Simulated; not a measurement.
# SrMg: a two-dimensional strain map, part 2 of 3

Aim: for SrMg, map the energy over biaxial and axial strain.

DFT PBEsol, scalar-relativistic, plane waves, PAW. The steps go on from the part before.

**11. p = 0.030, q = 0.030**

The input, input.yaml:

```yaml
crystal:
  lattice:
    - [4.017, 0.0, 0.0]
    - [0.0, 4.017, 0.0]
    - [0.0, 0.0, 4.017]
  atoms:
    - { symbol: Sr, position: [0.5, 0.5, 0.5] }
    - { symbol: Mg, position: [0.0, 0.0, 0.0] }
basis:
  ecutwfc: 420
kpoints:
  mp_grid: { grid: [12, 12, 12] }
hamiltonian:
  xc: pbesol
scf:
  occupations: { method: gaussian, width: 0.15 }
output:
  forces: true
  stress: true
  eigenvalues: true
```

Command:

```
$ dft run input.yaml --threads 1 --pin off --max-ram 2560MiB --backend cpu --events-out ev --progress --plain --runs-dir out
```

Standard output, shortened:

```text
[...]
SCF converged after 6 iterations
Free energy (F): -5404.366425 eV
[...]
E sigma→0 (E₀):  -5404.356285 eV
Entropy (-TS):   -0.020278 eV (-10.139 meV/atom)
Fermi energy:    6.307329 eV
[...]
--- Forces (eV/Å), atoms counted from 1 ---
  atom   1  Sr    -0.00000000    -0.00000000     0.00000000
  atom   2  Mg     0.00000000     0.00000000     0.00000000
[...]
--- Stress (GPa, compression-positive) ---
        2.014501       0.000000       0.000000
        0.000000       2.014501       0.000000
        0.000000       0.000000       2.014501
  P = ⅓ Tr σ = 2.0145 GPa (20.145 kbar)
--- Band table (eV; the first three rows and the last of 84) ---
  k-point 0: bands = ["-69.2022", "-36.1454", "-36.1454", "-36.1454", "-29.2902", "-11.2655", "-11.2655", "-11.2655", "1.2574", "7.0579", "7.0579", "10.4016", "10.4016", "10.4016"]
[...]
```

It took 4.4 s on 1 thread of Arm Neoverse V1, shared host; peak memory 0.34 GiB.

**12. Point p = -0.030, q = -0.015**

Edit input.yaml of step 11 so:

```diff
@@ -2,5 +2,5 @@
   lattice:
-    - [4.017, 0.0, 0.0]
-    - [0.0, 4.017, 0.0]
-    - [0.0, 0.0, 4.017]
+    - [3.783, 0.0, 0.0]
+    - [0.0, 3.783, 0.0]
+    - [0.0, 0.0, 3.8415]
   atoms:
```

Command:

```
$ dft run input.yaml --threads 1 --pin off --max-ram 2560MiB --backend cpu --events-out ev --progress --plain --runs-dir out
```

Standard output, shortened:

```text
[...]
SCF converged after 6 iterations
Free energy (F): -5404.076377 eV
[...]
E sigma→0 (E₀):  -5404.069053 eV
Entropy (-TS):   -0.014650 eV (-7.325 meV/atom)
Fermi energy:    7.783334 eV
[...]
--- Forces (eV/Å), atoms counted from 1 ---
  atom   1  Sr    -0.00000000     0.00000000     0.00000000
  atom   2  Mg    -0.00000000     0.00000000     0.00000000
[...]
--- Stress (GPa, compression-positive) ---
        8.180300       0.000000       0.000000
        0.000000       8.180300       0.000000
        0.000000       0.000000       8.037065
  P = ⅓ Tr σ = 8.1326 GPa (81.326 kbar)
--- Band table (eV; the first three rows and the last of 196) ---
  k-point 0: bands = ["-67.4854", "-34.4310", "-34.4298", "-34.4298", "-27.5043", "-9.4783", "-9.4607", "-9.4607", "2.3736", "8.3037", "8.3525", "12.3862", "12.6650", "12.6650"]
[...]
```

Wall time 7.8 s (1 thread of Arm Neoverse V1, shared host); peak memory 0.39 GiB.

**13. Point p = -0.030, q = 0.015**

Edit input.yaml of step 12 so:

```diff
@@ -4,3 +4,3 @@
     - [0.0, 3.783, 0.0]
-    - [0.0, 0.0, 3.8415]
+    - [0.0, 0.0, 3.9585]
   atoms:
```

Command:

```
$ dft run input.yaml --threads 1 --pin off --max-ram 2560MiB --backend cpu --events-out ev --progress --plain --runs-dir out
```

Standard output, shortened:

```text
[...]
SCF converged after 6 iterations
Free energy (F): -5404.151980 eV
[...]
E sigma→0 (E₀):  -5404.144597 eV
Entropy (-TS):   -0.014765 eV (-7.383 meV/atom)
Fermi energy:    7.499019 eV
[...]
--- Forces (eV/Å), atoms counted from 1 ---
  atom   1  Sr    -0.00000000     0.00000000     0.00000000
  atom   2  Mg    -0.00000000     0.00000000     0.00000000
[...]
--- Stress (GPa, compression-positive) ---
        6.907711       0.000000       0.000000
        0.000000       6.907711       0.000000
        0.000000       0.000000       6.456432
  P = ⅓ Tr σ = 6.7573 GPa (67.573 kbar)
--- Band table (eV; the first three rows and the last of 196) ---
  k-point 0: bands = ["-67.8114", "-34.7580", "-34.7547", "-34.7547", "-27.8457", "-9.8411", "-9.7945", "-9.7945", "2.1515", "8.0069", "8.1525", "11.6239", "12.4253", "12.4253"]
[...]
```

Run time: 7.9 s. Hardware: 1 thread of Arm Neoverse V1, shared host; peak memory 0.39 GiB.

**14. Point p = -0.015, q = -0.030**

Edit input.yaml of step 13 so:

```diff
@@ -2,5 +2,5 @@
   lattice:
-    - [3.783, 0.0, 0.0]
-    - [0.0, 3.783, 0.0]
-    - [0.0, 0.0, 3.9585]
+    - [3.8415, 0.0, 0.0]
+    - [0.0, 3.8415, 0.0]
+    - [0.0, 0.0, 3.783]
   atoms:
```

Command:

```
$ dft run input.yaml --threads 1 --pin off --max-ram 2560MiB --backend cpu --events-out ev --progress --plain --runs-dir out
```

Standard output, shortened:

```text
[...]
SCF converged after 6 iterations
Free energy (F): -5404.117593 eV
[...]
E sigma→0 (E₀):  -5404.110086 eV
Entropy (-TS):   -0.015013 eV (-7.506 meV/atom)
Fermi energy:    7.636226 eV
[...]
--- Forces (eV/Å), atoms counted from 1 ---
  atom   1  Sr    -0.00000000     0.00000000     0.00000000
  atom   2  Mg    -0.00000000     0.00000000     0.00000000
[...]
--- Stress (GPa, compression-positive) ---
        7.363016       0.000000       0.000000
        0.000000       7.363016       0.000000
        0.000000       0.000000       7.522280
  P = ⅓ Tr σ = 7.4161 GPa (74.161 kbar)
--- Band table (eV; the first three rows and the last of 196) ---
  k-point 0: bands = ["-67.6538", "-34.5988", "-34.5988", "-34.5976", "-27.6771", "-9.6473", "-9.6473", "-9.6304", "2.2589", "8.1801", "8.2262", "12.2615", "12.2615", "12.5416"]
[...]
```

Wall time 7.9 s (1 thread of Arm Neoverse V1, shared host); peak memory 0.39 GiB.

**15. At p = -0.015, q = 0.000**

Edit input.yaml of step 14 so:

```diff
@@ -4,3 +4,3 @@
     - [0.0, 3.8415, 0.0]
-    - [0.0, 0.0, 3.783]
+    - [0.0, 0.0, 3.9]
   atoms:
```

Command:

```
$ dft run input.yaml --threads 1 --pin off --max-ram 2560MiB --backend cpu --events-out ev --progress --plain --runs-dir out
```

Standard output, shortened:

```text
[...]
SCF converged after 6 iterations
Free energy (F): -5404.190248 eV
[...]
E sigma→0 (E₀):  -5404.182290 eV
Entropy (-TS):   -0.015915 eV (-7.957 meV/atom)
Fermi energy:    7.351066 eV
[...]
--- Forces (eV/Å), atoms counted from 1 ---
  atom   1  Sr     0.00000000     0.00000000     0.00000000
  atom   2  Mg    -0.00000000    -0.00000000     0.00000000
[...]
--- Stress (GPa, compression-positive) ---
        6.138955       0.000000       0.000000
        0.000000       6.138955       0.000000
        0.000000       0.000000       5.996513
  P = ⅓ Tr σ = 6.0915 GPa (60.915 kbar)
--- Band table (eV; the first three rows and the last of 196) ---
  k-point 0: bands = ["-67.9828", "-34.9278", "-34.9268", "-34.9268", "-28.0160", "-9.9943", "-9.9795", "-9.9795", "2.0380", "7.9363", "7.9822", "11.7545", "12.0224", "12.0224"]
[...]
```

It took 8.3 s on 1 thread of Arm Neoverse V1, shared host; peak memory 0.39 GiB.

**16. Point p = -0.015, q = 0.030**

Edit input.yaml of step 15 so:

```diff
@@ -4,3 +4,3 @@
     - [0.0, 3.8415, 0.0]
-    - [0.0, 0.0, 3.9]
+    - [0.0, 0.0, 4.017]
   atoms:
```

Command:

```
$ dft run input.yaml --threads 1 --pin off --max-ram 2560MiB --backend cpu --events-out ev --progress --plain --runs-dir out
```

Standard output, shortened:

```text
[...]
SCF converged after 6 iterations
Free energy (F): -5404.247417 eV
[...]
E sigma→0 (E₀):  -5404.239302 eV
Entropy (-TS):   -0.016230 eV (-8.115 meV/atom)
Fermi energy:    7.081769 eV
[...]
--- Forces (eV/Å), atoms counted from 1 ---
  atom   1  Sr    -0.00000000     0.00000000     0.00000000
  atom   2  Mg     0.00000000     0.00000000     0.00000000
[...]
--- Stress (GPa, compression-positive) ---
        5.068689       0.000000       0.000000
        0.000000       5.068689       0.000000
        0.000000       0.000000       4.637073
  P = ⅓ Tr σ = 4.9248 GPa (49.248 kbar)
--- Band table (eV; the first three rows and the last of 196) ---
  k-point 0: bands = ["-68.2936", "-35.2393", "-35.2367", "-35.2367", "-28.3447", "-10.3403", "-10.3009", "-10.3009", "1.8323", "7.6532", "7.7907", "11.0296", "11.8001", "11.8001"]
[...]
```

It took 8.4 s on 1 thread of Arm Neoverse V1, shared host; peak memory 0.4 GiB.

**17. p = 0.000, q = -0.015**

Edit input.yaml of step 16 so:

```diff
@@ -2,5 +2,5 @@
   lattice:
-    - [3.8415, 0.0, 0.0]
-    - [0.0, 3.8415, 0.0]
-    - [0.0, 0.0, 4.017]
+    - [3.9, 0.0, 0.0]
+    - [0.0, 3.9, 0.0]
+    - [0.0, 0.0, 3.8415]
   atoms:
@@ -20 +20,5 @@
   eigenvalues: true
+  write_density: true
+  write_potential: true
+  elf: true
+  volumetric_format: npy
```

Command:

```
$ dft run input.yaml --threads 1 --pin off --max-ram 2560MiB --backend cpu --events-out ev --progress --plain --runs-dir out
```

Standard output, shortened:

```text
Warning: RAYON_NUM_THREADS=1 ignored (pool sized by the plan → 1); use --threads N
[...]
[... 4 set-up lines as earlier in the session ...]
[...]
Crystal: 2 atoms, lattice volume = 58.429 Å³
[...]
  atom   2  Mg    -0.00000000     0.00000000     0.00000000
[...]
--- Stress (GPa, compression-positive) ---
        5.429782       0.000000       0.000000
        0.000000       5.429782       0.000000
        0.000000       0.000000       5.582320
  P = ⅓ Tr σ = 5.4806 GPa (54.806 kbar)
--- Band table (eV; the first three rows and the last of 196) ---
  k-point 0: bands = ["-68.1433", "-35.0878", "-35.0878", "-35.0869", "-28.1824", "-10.1572", "-10.1572", "-10.1428", "1.9318", "7.8187", "7.8617", "11.6389", "11.6389", "11.9079"]
[...]
```

It took 12 s on 1 thread of Arm Neoverse V1, shared host; peak memory 0.4 GiB.

Density in a lattice plane of the grid's cell (edges 3.90 and 3.84 Å, at 0.000 of the third edge), which holds Mg.

Values in e/Å³, 12 rows by 12 columns:
```
14.88  6.62  0.66  0.12  0.10  0.09  0.09  0.09  0.10  0.12  0.66  6.62
 1.56  0.70  0.17  0.11  0.09  0.08  0.08  0.08  0.09  0.11  0.17  0.70
 0.14  0.13  0.11  0.09  0.08  0.07  0.07  0.07  0.08  0.09  0.11  0.13
 0.10  0.10  0.09  0.08  0.07  0.07  0.06  0.07  0.07  0.08  0.09  0.10
 0.09  0.09  0.08  0.08  0.07  0.06  0.06  0.06  0.07  0.08  0.08  0.09
 0.09  0.09  0.08  0.07  0.06  0.06  0.05  0.06  0.06  0.07  0.08  0.09
 0.09  0.09  0.08  0.08  0.07  0.06  0.06  0.06  0.07  0.08  0.08  0.09
 0.10  0.10  0.09  0.08  0.07  0.07  0.06  0.07  0.07  0.08  0.09  0.10
 0.14  0.13  0.11  0.09  0.08  0.07  0.07  0.07  0.08  0.09  0.11  0.13
 1.56  0.70  0.17  0.11  0.09  0.08  0.08  0.08  0.09  0.11  0.17  0.70
14.88  6.62  0.66  0.12  0.10  0.09  0.09  0.09  0.10  0.12  0.66  6.62
31.41 14.57  1.43  0.14  0.10  0.09  0.09  0.09  0.10  0.14  1.43 14.57
```
Columns run along the first of these edges and rows up along the second, over one cell in 12 and 12 even steps from the bottom left corner. Atoms in the plane (fractional): Mg at (0.00, 0.00).

ELF in the same plane.

Ten even steps from ' ' (0.06) to '@' (0.75):
```
::--====--    --##@@@@@@@@@@@@@@##--    --====--
++++++--..    ==##@@@@@@@@@@@@@@##==    ..--++++
====--..    ::++##%%%%%%%%%%%%%%##++::    ..--==
..        ..==**##################**==..        
      ..::++**####****++++++****####**++::..    
----==++**####****++====--====++****####**++==--
%%%%%%%%%%####++==--::::::::::--==++####%%%%%%%%
@@@@@@@@%%##**++--::..........::--++**##%%@@@@@@
@@@@@@@@%%##++==::....      ....::==++##%%@@@@@@
@@@@@@@@%%##++==::....      ....::==++##%%@@@@@@
@@@@@@@@%%##++==::....      ....::==++##%%@@@@@@
@@@@@@@@%%##**++--::..........::--++**##%%@@@@@@
%%%%%%%%%%####++==--::::::::::--==++####%%%%%%%%
----==++**####****++====--====++****####**++==--
      ..::++**####****++++++****####**++::..    
..        ..==**##################**==..        
====--..    ::++##%%%%%%%%%%%%%%##++::    ..--==
++++++--..    ==##@@@@@@@@@@@@@@##==    ..--++++
::--====--    --##@@@@@@@@@@@@@@##--    --====--
..::====--    ::**@@@@@@@@@@@@@@**::    --====::
```
Columns run along the first of these edges and rows up along the second, over one cell in 24 and 20 even steps from the bottom left corner. Atoms in the plane (fractional): Mg at (0.00, 0.00).

Both are smooth fields of the valence electrons: close to the nuclei they are not physical.

Maxima of ELF outside the ion cores: 0.75 between the atoms, 1.8 Å from Mg.

**18. Point p = 0.000, q = 0.015**

Edit input.yaml of step 17 so:

```diff
@@ -4,3 +4,3 @@
     - [0.0, 3.9, 0.0]
-    - [0.0, 0.0, 3.8415]
+    - [0.0, 0.0, 3.9585]
   atoms:
@@ -20,5 +20 @@
   eigenvalues: true
-  write_density: true
-  write_potential: true
-  elf: true
-  volumetric_format: npy
```

Command:

```
$ dft run input.yaml --threads 1 --pin off --max-ram 2560MiB --backend cpu --events-out ev --progress --plain --runs-dir out
```

Standard output, shortened:

```text
[...]
SCF converged after 6 iterations
Free energy (F): -5404.276365 eV
[...]
E sigma→0 (E₀):  -5404.267618 eV
Entropy (-TS):   -0.017494 eV (-8.747 meV/atom)
Fermi energy:    6.942316 eV
[...]
--- Forces (eV/Å), atoms counted from 1 ---
  atom   1  Sr    -0.00000000     0.00000000     0.00000000
  atom   2  Mg     0.00000000     0.00000000     0.00000000
[...]
--- Stress (GPa, compression-positive) ---
        4.397493       0.000000       0.000000
        0.000000       4.397493       0.000000
        0.000000       0.000000       4.264316
  P = ⅓ Tr σ = 4.3531 GPa (43.531 kbar)
--- Band table (eV; the first three rows and the last of 196) ---
  k-point 0: bands = ["-68.4573", "-35.4017", "-35.4010", "-35.4010", "-28.5087", "-10.4895", "-10.4769", "-10.4769", "1.7271", "7.5862", "7.6293", "11.1596", "11.4171", "11.4171"]
[...]
```

It took 8.8 s on 1 thread of Arm Neoverse V1, shared host; peak memory 0.4 GiB.

**19. At p = 0.015, q = -0.030**

Edit input.yaml of step 18 so:

```diff
@@ -2,5 +2,5 @@
   lattice:
-    - [3.9, 0.0, 0.0]
-    - [0.0, 3.9, 0.0]
-    - [0.0, 0.0, 3.9585]
+    - [3.9585, 0.0, 0.0]
+    - [0.0, 3.9585, 0.0]
+    - [0.0, 0.0, 3.783]
   atoms:
```

Command:

```
$ dft run input.yaml --threads 1 --pin off --max-ram 2560MiB --backend cpu --events-out ev --progress --plain --runs-dir out
```

Standard output, shortened:

```text
[...]
SCF converged after 6 iterations
Free energy (F): -5404.246829 eV
[...]
E sigma→0 (E₀):  -5404.238812 eV
Entropy (-TS):   -0.016034 eV (-8.017 meV/atom)
Fermi energy:    7.076631 eV
[...]
--- Forces (eV/Å), atoms counted from 1 ---
  atom   1  Sr    -0.00000000     0.00000000     0.00000000
  atom   2  Mg     0.00000000    -0.00000000     0.00000000
[...]
--- Stress (GPa, compression-positive) ---
        4.731620       0.000000       0.000000
        0.000000       4.731620       0.000000
        0.000000       0.000000       5.325417
  P = ⅓ Tr σ = 4.9296 GPa (49.296 kbar)
--- Band table (eV; the first three rows and the last of 196) ---
  k-point 0: bands = ["-68.2942", "-35.2390", "-35.2390", "-35.2364", "-28.3449", "-10.3281", "-10.3281", "-10.2860", "1.8323", "7.6617", "7.7812", "11.2733", "11.2733", "12.0319"]
[...]
```

Wall time 9.2 s (1 thread of Arm Neoverse V1, shared host); peak memory 0.4 GiB.

**20. p = 0.015, q = 0.000**

Edit input.yaml of step 19 so:

```diff
@@ -4,3 +4,3 @@
     - [0.0, 3.9585, 0.0]
-    - [0.0, 0.0, 3.783]
+    - [0.0, 0.0, 3.9]
   atoms:
```

Command:

```
$ dft run input.yaml --threads 1 --pin off --max-ram 2560MiB --backend cpu --events-out ev --progress --plain --runs-dir out
```

Standard output, shortened:

```text
[...]
SCF converged after 6 iterations
Free energy (F): -5404.299413 eV
[...]
E sigma→0 (E₀):  -5404.290396 eV
Entropy (-TS):   -0.018034 eV (-9.017 meV/atom)
Fermi energy:    6.810699 eV
[...]
--- Forces (eV/Å), atoms counted from 1 ---
  atom   1  Sr    -0.00000000     0.00000000     0.00000000
  atom   2  Mg     0.00000000     0.00000000     0.00000000
[...]
--- Stress (GPa, compression-positive) ---
        3.787702       0.000000       0.000000
        0.000000       3.787702       0.000000
        0.000000       0.000000       3.926274
  P = ⅓ Tr σ = 3.8339 GPa (38.339 kbar)
--- Band table (eV; the first three rows and the last of 196) ---
  k-point 0: bands = ["-68.6108", "-35.5547", "-35.5547", "-35.5540", "-28.6688", "-10.6462", "-10.6462", "-10.6342", "1.6286", "7.4742", "7.5143", "11.0523", "11.0523", "11.3107"]
[...]
```

Wall time 9.5 s (1 thread of Arm Neoverse V1, shared host); peak memory 0.4 GiB.

(Continued in part 3 of 3.)
